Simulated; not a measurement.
# C₂H₇AlSSi: single points with varied inputs, part 2 of 2

Gaussian basis; the settings change from run to run. Earlier steps stand in the parts before.

## 7. B2PLYP/x2c-TZVPPall

Set apart from the defaults: density fitting with def2-universal-jkfit.

in.yaml reads:

```yaml
crystal:
  periodic: [false, false, false]
  atoms:
    - {symbol: Si, position_ang: [-1.039150, -0.844285, 1.390497]}
    - {symbol: C, position_ang: [0.518336, -0.275324, 0.491090]}
    - {symbol: C, position_ang: [0.289571, 0.074137, -0.965183]}
    - {symbol: Al, position_ang: [1.143286, 1.492924, -1.943515]}
    - {symbol: S, position_ang: [-0.851879, 1.597428, -1.245074]}
    - {symbol: H, position_ang: [-2.030605, 0.253278, 1.521657]}
    - {symbol: H, position_ang: [-0.693104, -1.334157, 2.754271]}
    - {symbol: H, position_ang: [-1.660192, -1.962096, 0.627225]}
    - {symbol: H, position_ang: [0.952946, 0.565869, 1.041834]}
    - {symbol: H, position_ang: [1.250310, -1.090964, 0.547909]}
    - {symbol: H, position_ang: [-0.128117, -0.764217, -1.522656]}
    - {symbol: H, position_ang: [2.325497, 2.232207, -2.664155]}
basis:
  gaussian: {orbitals: x2c-TZVPPall, fitting: {mean_field: def2-universal-jkfit}}
hamiltonian: {xc: {name: B2PLYP}}
```

Command:

```
$ dft run in.yaml --threads 4 --pin off --events-out ev --progress --plain --max-ram 10444MiB
```

Standard output (excerpt; [...] marks lines left out):

```text
Functional definition: B2PLYP
  name "B2PLYP"
  cite "Grimme, J. Chem. Phys. 124, 034108 (2006) doi:10.1063/1.2148954"
  cite "Becke, Phys. Rev. A 38, 3098 (1988) doi:10.1103/PhysRevA.38.3098"
  cite "Lee, Yang & Parr, Phys. Rev. B 37, 785 (1988) doi:10.1103/PhysRevB.37.785"
[...]
660 factors; integrals over basis functions are off by at most 1.3e0 eV
[...]
mean field -27539.61688336 eV, -1012.0622534408 hartree, gradient 3.2e-6 eV, S^2 0.000000; 0 other end points of the search recorded, 0 dependent functions left out
17 core orbitals not correlated: weight in the atoms' cores, before any rotation towards them, 1.000 or more for the frozen orbitals, at most 0.000 for the correlated occupied ones
reference -27539.61708532 eV, -1012.0622608627 hartree; 14, 14 occupied and 255, 255 virtual orbitals, 660 factors
second order -24.09907446 eV of doubles, -0.00000000 eV of singles
Total energy: -27546.12383543 eV, -1012.3013795186 hartree
Relativity: scalar
```

Run time: 2.5 s. Hardware: 4 threads of Intel Xeon 6975P-C, shared host.

## 8. wB97X/def2-mTZVPP

Options: charge +1, multiplicity 2, finite nuclei, the search for lower states set to off.

Changes to in.yaml since step 7:

```diff
@@ -16,3 +16,7 @@
 basis:
-  gaussian: {orbitals: x2c-TZVPPall, fitting: {mean_field: def2-universal-jkfit}}
-hamiltonian: {xc: {name: B2PLYP}}
+  gaussian: {orbitals: def2-mTZVPP, nuclear_model: gaussian}
+total_charge: 1
+magnetization: {spin_polarized: true, initial_magnetization: 1}
+hamiltonian: {xc: {name: wB97X}}
+scf: {lower_state_search: off}
+output: {forces: true}
```

The command is unchanged.

Standard output (excerpt; [...] marks lines left out):

```text
Functional definition: wB97X
  name "wB97X"
  cite "Chai & Head-Gordon, J. Chem. Phys. 128, 084106 (2008) doi:10.1063/1.2834918"
  cite "Becke, J. Chem. Phys. 107, 8554 (1997) doi:10.1063/1.475007"
[...]
  # The coefficients of nought are those of the uniform gas.
[...]
      + exact_x_lr(omega)
[...]
      + integral(e_c_pw_opposite_spin*poly(b97_u_opposite, 1, cos1, cos2, cos3, cos4))
[...]
1377 factors; integrals over basis functions are off by at most 1.3e-3 eV
384 factors; integrals over basis functions are off by at most 6.0e-6 eV
[...]
mean field -27489.24924178 eV, -1010.2112767530 hartree, gradient 8.0e-6 eV, S^2 0.756885; 0 other end points of the search recorded, 0 dependent functions left out
[...]
reference -27489.24919894 eV, -1010.2112751789 hartree; 31, 30 occupied and 118, 119 virtual orbitals, 1377 factors
Total energy: -27489.24919894 eV, -1010.2112751789 hartree
[...]
Atom 4 at    -0.851879     1.597428    -1.245074 Å, force     0.992568    -0.845535     0.026165 eV/Å
Atom 5 at    -2.030605     0.253278     1.521657 Å, force     0.283310     0.100380    -0.218834 eV/Å
Atom 6 at    -0.693104    -1.334157     2.754271 Å, force     0.253349     0.159566    -0.312959 eV/Å
Atom 7 at    -1.660192    -1.962096     0.627225 Å, force     0.222270     0.191495    -0.073981 eV/Å
Atom 8 at     0.952946     0.565869     1.041834 Å, force    -0.195062     0.051356     0.115723 eV/Å
Atom 9 at     1.250310    -1.090964     0.547909 Å, force    -0.180301    -0.199678     0.063148 eV/Å
Atom 10 at    -0.128117    -0.764217    -1.522656 Å, force     0.626280    -0.168294    -0.542182 eV/Å
Atom 11 at     2.325497     2.232207    -2.664155 Å, force    -0.131920    -0.386340     0.195735 eV/Å
Dipole moment:     0.839963     0.095174    -0.567842 e Å
Checks for a lower state left out: stability, starts, cluster_reference, orbital_swaps, neighbouring_geometries, increment
```

Wall time 5.5 s (4 threads of Intel Xeon 6975P-C, shared host).

Largest force 4.538 eV/Å, ⟨S²⟩ 0.757.

## 9. SVWN5/cc-pVTZ

Changes to in.yaml since step 8:

```diff
@@ -16,7 +16,4 @@
 basis:
-  gaussian: {orbitals: def2-mTZVPP, nuclear_model: gaussian}
-total_charge: 1
-magnetization: {spin_polarized: true, initial_magnetization: 1}
-hamiltonian: {xc: {name: wB97X}}
-scf: {lower_state_search: off}
+  gaussian: {orbitals: cc-pVTZ}
+hamiltonian: {xc: {name: SVWN5}}
 output: {forces: true}
```

Same command.

Standard output (excerpt; [...] marks lines left out):

```text
Functional definition: SVWN5
  name "SVWN5"
  cite "Dirac, Proc. Camb. Phil. Soc. 26, 376 (1930) doi:10.1017/S0305004100016108"
  cite "Slater, Phys. Rev. 81, 385 (1951) doi:10.1103/PhysRev.81.385"
  cite "Vosko, Wilk & Nusair, Can. J. Phys. 58, 1200 (1980) doi:10.1139/p80-159"
[...]
1564 factors; their error is unknown
[...]
mean field -27381.63778923 eV, -1006.2566288135 hartree, gradient 3.9e-5 eV, S^2 0.000000; 0 other end points of the search recorded, 0 dependent functions left out
[...]
reference -27381.63783780 eV, -1006.2566305985 hartree; 31, 31 occupied and 229, 229 virtual orbitals, 1564 factors
Total energy: -27381.63783780 eV, -1006.2566305985 hartree
Atom 0 at    -1.039150    -0.844285     1.390497 Å, force     0.229319     0.086940    -0.139942 eV/Å
Atom 1 at     0.518336    -0.275324     0.491090 Å, force    -0.330632     0.079406    -0.453852 eV/Å
Atom 2 at     0.289571     0.074137    -0.965183 Å, force     0.075305     0.121628     0.485843 eV/Å
Atom 3 at     1.143286     1.492924    -1.943515 Å, force     0.065884    -0.089537     0.015560 eV/Å
Atom 4 at    -0.851879     1.597428    -1.245074 Å, force    -0.115029    -0.033139     0.096909 eV/Å
Atom 5 at    -2.030605     0.253278     1.521657 Å, force    -0.131639     0.165186    -0.005096 eV/Å
Atom 6 at    -0.693104    -1.334157     2.754271 Å, force     0.039644    -0.060014     0.167831 eV/Å
Atom 7 at    -1.660192    -1.962096     0.627225 Å, force    -0.072459    -0.137831    -0.110188 eV/Å
Atom 8 at     0.952946     0.565869     1.041834 Å, force     0.102470     0.220504     0.143757 eV/Å
Atom 9 at     1.250310    -1.090964     0.547909 Å, force     0.167468    -0.205525     0.019443 eV/Å
Atom 10 at    -0.128117    -0.764217    -1.522656 Å, force    -0.117163    -0.234525    -0.161343 eV/Å
Atom 11 at     2.325497     2.232207    -2.664155 Å, force     0.086833     0.086908    -0.058924 eV/Å
Dipole moment:     0.538678    -0.047355    -0.192464 e Å
```

It took 1.1 s on 4 threads of Intel Xeon 6975P-C, shared host.

Largest force 0.567 eV/Å, dipole 2.76 D.

## 10. BHLYP/aug-cc-pVDZ

Set apart from the defaults: atoms shaken by 0.08 Å, D3(BJ) with three-body dispersion.

in.yaml reads:

```yaml
crystal:
  periodic: [false, false, false]
  atoms:
    - {symbol: Si, position_ang: [-1.033173, -0.845196, 1.379157]}
    - {symbol: C, position_ang: [0.663864, -0.307771, 0.551417]}
    - {symbol: C, position_ang: [0.337305, 0.118074, -0.829289]}
    - {symbol: Al, position_ang: [1.135318, 1.326009, -1.875278]}
    - {symbol: S, position_ang: [-0.857004, 1.526197, -1.181951]}
    - {symbol: H, position_ang: [-2.050542, 0.160163, 1.514368]}
    - {symbol: H, position_ang: [-0.628374, -1.373239, 2.802976]}
    - {symbol: H, position_ang: [-1.651847, -2.006601, 0.681714]}
    - {symbol: H, position_ang: [1.008934, 0.709678, 1.209474]}
    - {symbol: H, position_ang: [1.155515, -1.056054, 0.527617]}
    - {symbol: H, position_ang: [-0.196794, -0.611745, -1.643612]}
    - {symbol: H, position_ang: [2.419333, 2.153094, -2.592584]}
basis:
  gaussian: {orbitals: aug-cc-pVDZ}
hamiltonian: {xc: {name: BHLYP}, dispersion: d3bjatm}
output: {forces: true}
```

Launched as before.

Standard output (excerpt; [...] marks lines left out):

```text
Functional definition: BHLYP
  name "BHLYP"
  cite "Becke, J. Chem. Phys. 98, 1372 (1993) doi:10.1063/1.464304"
  cite "Becke, Phys. Rev. A 38, 3098 (1988) doi:10.1103/PhysRevA.38.3098"
  cite "Lee, Yang & Parr, Phys. Rev. B 37, 785 (1988) doi:10.1103/PhysRevB.37.785"
[...]
1894 factors; integrals over basis functions are off by at most 6.6e-4 eV
[...]
mean field -27493.72168859 eV, -1010.3756361416 hartree, gradient 1.6e-5 eV, S^2 0.000000; 0 other end points of the search recorded, 0 dependent functions left out
[...]
reference -27493.72195669 eV, -1010.3756459943 hartree; 31, 31 occupied and 159, 159 virtual orbitals, 1894 factors
Total energy: -27494.22712142 eV, -1010.3942104556 hartree
Atom 0 at    -1.033173    -0.845196     1.379157 Å, force     1.686915    -1.282105     1.387783 eV/Å
Atom 1 at     0.663864    -0.307771     0.551417 Å, force    -8.948572    12.171774     2.303558 eV/Å
Atom 2 at     0.337305     0.118074    -0.829289 Å, force    -1.886822    -3.392756    -2.484688 eV/Å
Atom 3 at     1.135318     1.326009    -1.875278 Å, force     2.848933     3.125042    -2.282798 eV/Å
Atom 4 at    -0.857004     1.526197    -1.181951 Å, force    -0.791725     1.359828     0.405891 eV/Å
Atom 5 at    -2.050542     0.160163     1.514368 Å, force    -0.420170     0.798842     0.028814 eV/Å
Atom 6 at    -0.628374    -1.373239     2.802976 Å, force    -0.470707     0.449381    -0.992992 eV/Å
Atom 7 at    -1.651847    -2.006601     0.681714 Å, force     0.166403     0.071925    -0.196450 eV/Å
Atom 8 at     1.008934     0.709678     1.209474 Å, force    -0.365743    -3.290745    -1.819579 eV/Å
Atom 9 at     1.155515    -1.056054     0.527617 Å, force     7.610882    -9.686891     0.288768 eV/Å
Atom 10 at    -0.196794    -0.611745    -1.643612 Å, force     1.720626     0.463083     2.829932 eV/Å
Atom 11 at     2.419333     2.153094    -2.592584 Å, force    -1.150020    -0.787379     0.531762 eV/Å
Dipole moment:     0.552755    -0.121320    -0.311187 e Å
```

Wall time 3.2 s (4 threads of Intel Xeon 6975P-C, shared host); peak memory 0.67 GiB.

Largest force 15.282 eV/Å, dipole 3.10 D.

## 11. The runs in one table

```
              level  charge  multiplicity  geometry  functions  energy (eV)   time
  BHLYP/aug-pcseg-2       0             1   relaxed        403   -27498.182    5 s
    SVWN5/def2-SVPD       0             1   relaxed        171   -27370.503  0.8 s
   PBE0-DH/def2-SVP       0             1   relaxed        117   -27473.163  1.1 s
    r2SCAN50/STO-3G       1             2    shaken         44   -27172.737  1.4 s
         CCSD/6-31G       0             3    shaken         71   -27433.434   14 s
B2PLYP/x2c-TZVPPall       0             1   relaxed        286   -27546.124  2.5 s
  wB97X/def2-mTZVPP       1             2   relaxed        149   -27489.249  5.5 s
      SVWN5/cc-pVTZ       0             1   relaxed        260   -27381.638  1.1 s
  BHLYP/aug-cc-pVDZ       0             1    shaken        190   -27494.227  3.2 s
```

## 12. What came out

This closing draws on all 2 parts.

| quantity | value |
| --- | --- |
| runs | 9 |
| quickest | SVWN5/def2-SVPD, 0.8 s |
| slowest | CCSD/6-31G, 14 s |
| spread of total energies, same state and geometry | 175.6 eV |
| dipole, same state and geometry | 2.76 to 3.20 D |

CCSD/6-31G took 18 times as long as SVWN5/def2-SVPD. The jobs differ in tasks and options as well as level. Total energies at one charge and spin differ by 176 eV between levels, so only differences within one level mean anything. Some of these runs are scalar-relativistic and others not, which shifts the totals of all-electron atoms past neon by several eV an atom and more; core potentials, where a basis has them, take the core out of the total altogether. At the PBE0-D4/def2-TZVP geometry and in the same state, the sound runs without point charges leave forces up to 0.75 eV/Å (SVWN5/def2-SVPD), against 15.3 eV/Å where the atoms were moved. At that geometry and state the dipole changes by 16 % between the lowest and highest value.
